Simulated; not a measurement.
# CaO: structure types compared, part 2 of 4

Aim: relax 2 candidate structures of CaO by the same steps and rank them by energy.

DFT PBE, scalar-relativistic, plane waves, PAW. The steps go on from the part before.

### 4 A further run, with the input changed

File input.yaml:

```yaml
crystal:
  lattice:
    - [0.0, 2.403555696, 2.403555696]
    - [2.403555696, 0.0, 2.403555696]
    - [2.403555696, 2.403555696, 0.0]
  atoms:
    - { symbol: Ca, position: [0.0, 0.0, 0.0] }
    - { symbol: O, position: [0.5, 0.5, 0.5] }
basis:
  ecutwfc: 420
kpoints:
  mp_grid: { grid: [8, 8, 8] }
hamiltonian:
  xc: pbe
scf:
  occupations: { method: gaussian, width: 0.02 }
  max_iter: 80
output:
  forces: true
  eigenvalues: true
  stress: true
relax:
  adjacent_minimum: "off"
  f_tol: 0.01
  max_steps: 80
  cell: { stress_tol: 0.05 }
magnetization:
  spin_polarized: true
  initial_magnetization: 7
```

On the command line:

```sh
dft run input.yaml --threads 1 --pin off --max-ram 2560MiB --backend cpu --events-out ev --progress --plain --runs-dir out
```

Standard output, cut to the lines that bear on the results:

```text
Warning: RAYON_NUM_THREADS=1 ignored (pool sized by the plan → 1); use --threads N
[...]
Pseudopotentials: kind: paw
Pseudopotential: Ca, paw, valence charge 10, recommended cutoff 420 eV (normal), Ca.paw
Pseudopotential: O, paw, valence charge 6, recommended cutoff 420 eV (normal), O.paw
Functional definition: PBE
[...]
Crystal: 2 atoms, lattice volume = 27.771 Å³
Basis set: ecut = 420 eV, 537 PW (Γ), exchange–correlation on 48×48×48 points (8 copies of the dense FFT grid, shifted against one another)
[...]
WARN: the starting moments were not kept: the SCF closed with an absolute magnetisation of 6.1e-7 μB, where they sum to 7 μB in size (2 sites). That is at most 0.1 of that sum. Measured as dr2_m measures the in/out step, that magnetisation stands 9.6e-14 eV from none, at or under the [...]
--- Relaxed structure (4 steps of the walk, 4 accepted, 2 SCFs on fresh bases) ---
  F+E_penalty+E_count = -2387.72275347 eV   max|allowed force component| = 5.180e-29 eV/Å   (the final SCF, on the basis selected at the relaxed cell)
  cell:  # Å, volume = 28.1834 Å³
    - [-6.114446439474708e-34, 2.415394015215898, 2.415394015215898]
    - [2.415394015215898, -3.6120415612098716e-34, 2.415394015215898]
    - [2.415394015215898, 2.415394015215898, -8.197876390815903e-34]
  atoms:
    - { symbol: Ca, position: [-2.7126791125982537e-36, 1.7736748043824573e-36, 3.443015796758293e-36] }
    - { symbol: O, position: [0.49999999999999994, 0.49999999999999994, 0.49999999999999994] }
```

Wall time 12 s (1 thread of Arm Neoverse V1, shared host); peak memory 0.27 GiB.

### 5 Can this result be trusted?

This run ends as converged, with warnings (seeded moment not kept). Its log warns: «the starting moments were not kept: the SCF closed with an absolute magnetisation of 6.1e-7 μB, where they sum to 7 μB in size (2 sites) ...»

In the input, magnetization.spin_polarized is true; magnetization.initial_magnetization is 7. The risk: unrealistic starting moment. The run ends with a total moment of 0.00 μB. No harm here: the energy lies within 1 meV an atom of the sound run's.

The way back: delete magnetization.spin_polarized and magnetization.initial_magnetization (the default then holds).

| run | ending | energy change | pressure (GPa) | gap (eV) | force (eV/Å) | cycles | time |
| --- | --- | --- | --- | --- | --- | --- | --- |
| step 3 | converged | 0 | 0.0 | 3.66 | 0.00 | - | 5.1 s |
| altered | converged | 0.0 meV/atom | 0.0 | 3.66 | 0.00 | - | 12 s |

With the changed spin polarisation the energy stays within 0.5 meV/atom: no moment survives, so both runs end on the same non-magnetic state.

### 6 Candidate B: structure listed in a database for this formula (Cmce, No. 64)

The structure is orthorhombic, space group Cmce (No. 64). Conventional cell: a = 4.710 Å, b = 4.718 Å, c = 16.749 Å, α = 90.00°, β = 90.00°, γ = 90.00°. Ca (site symmetry m) is surrounded by 5 O at 2.36 Å. Around O (site symmetry m) lie 5 Ca at 2.36 Å.

```xyz
8
Lattice="2.3551 -2.3592 0.0000 2.3551 2.3592 0.0000 0.0000 0.0000 16.7490" Properties=species:S:1:pos:R:3 pbc="T T T"
Ca    2.3551    2.0421    2.9895
Ca    2.3551   -2.0421   13.7595
Ca    2.3551    0.3171   11.3640
Ca    2.3551   -0.3171    5.3850
O     2.3551    2.0431    5.3536
O     2.3551   -2.0431   11.3954
O     2.3551    0.3162   13.7281
O     2.3551   -0.3162    3.0209
```

### 7 Probe: one point at the start (candidate B)

File input.yaml:

```yaml
crystal:
  lattice:
    - [2.355065, -2.359224, 0.0]
    - [2.355065, 2.359224, 0.0]
    - [0.0, 0.0, 16.748988]
  atoms:
    - { symbol: Ca, position: [0.067208, 0.932792, 0.178488] }
    - { symbol: Ca, position: [0.932792, 0.067208, 0.821512] }
    - { symbol: Ca, position: [0.432792, 0.567208, 0.678488] }
    - { symbol: Ca, position: [0.567208, 0.432792, 0.321512] }
    - { symbol: O, position: [0.067008, 0.932992, 0.319636] }
    - { symbol: O, position: [0.932992, 0.067008, 0.680364] }
    - { symbol: O, position: [0.432992, 0.567008, 0.819636] }
    - { symbol: O, position: [0.567008, 0.432992, 0.180364] }
basis:
  ecutwfc: 420
kpoints:
  mp_grid: { grid: [6, 6, 1] }
hamiltonian:
  xc: pbe
scf:
  occupations: { method: gaussian, width: 0.1 }
  lower_state_search: "off"
output:
  forces: true
  stress: true
  eigenvalues: true
```

On the command line:

```sh
dft run input.yaml --threads 1 --pin off --max-ram 2560MiB --backend cpu --events-out ev --progress --plain --runs-dir out
```

Standard output, cut to the lines that bear on the results:

```text
Warning: RAYON_NUM_THREADS=1 ignored (pool sized by the plan → 1); use --threads N
[...]
[... 4 set-up lines as earlier in the session ...]
[...]
Crystal: 8 atoms, lattice volume = 186.119 Å³
[...]
  atom   5  O      0.00000000    -0.00459599    -0.03811233
  atom   6  O      0.00000000     0.00459599     0.03811233
  atom   7  O      0.00000000     0.00459599    -0.03811233
  atom   8  O      0.00000000    -0.00459599     0.03811233
[...]
--- Stress (GPa, compression-positive) ---
       -0.472787       0.000000      -0.000000
        0.000000      -0.657508      -0.000000
       -0.000000      -0.000000      -0.246255
  P = ⅓ Tr σ = -0.4589 GPa (-4.589 kbar)
--- Band table (eV; the first three rows and the last of 13) ---
[...]
```

Wall time 5.9 s (1 thread of Arm Neoverse V1, shared host); peak memory 0.4 GiB.

From the probe: pressure -0.5 GPa, largest force 0.04 eV/Å, gap on this mesh 2.10 eV. By this gap the next run takes a mesh of 8×8×2 and a smearing of 0.02 eV.

(Part 2 of 4 ends here.)
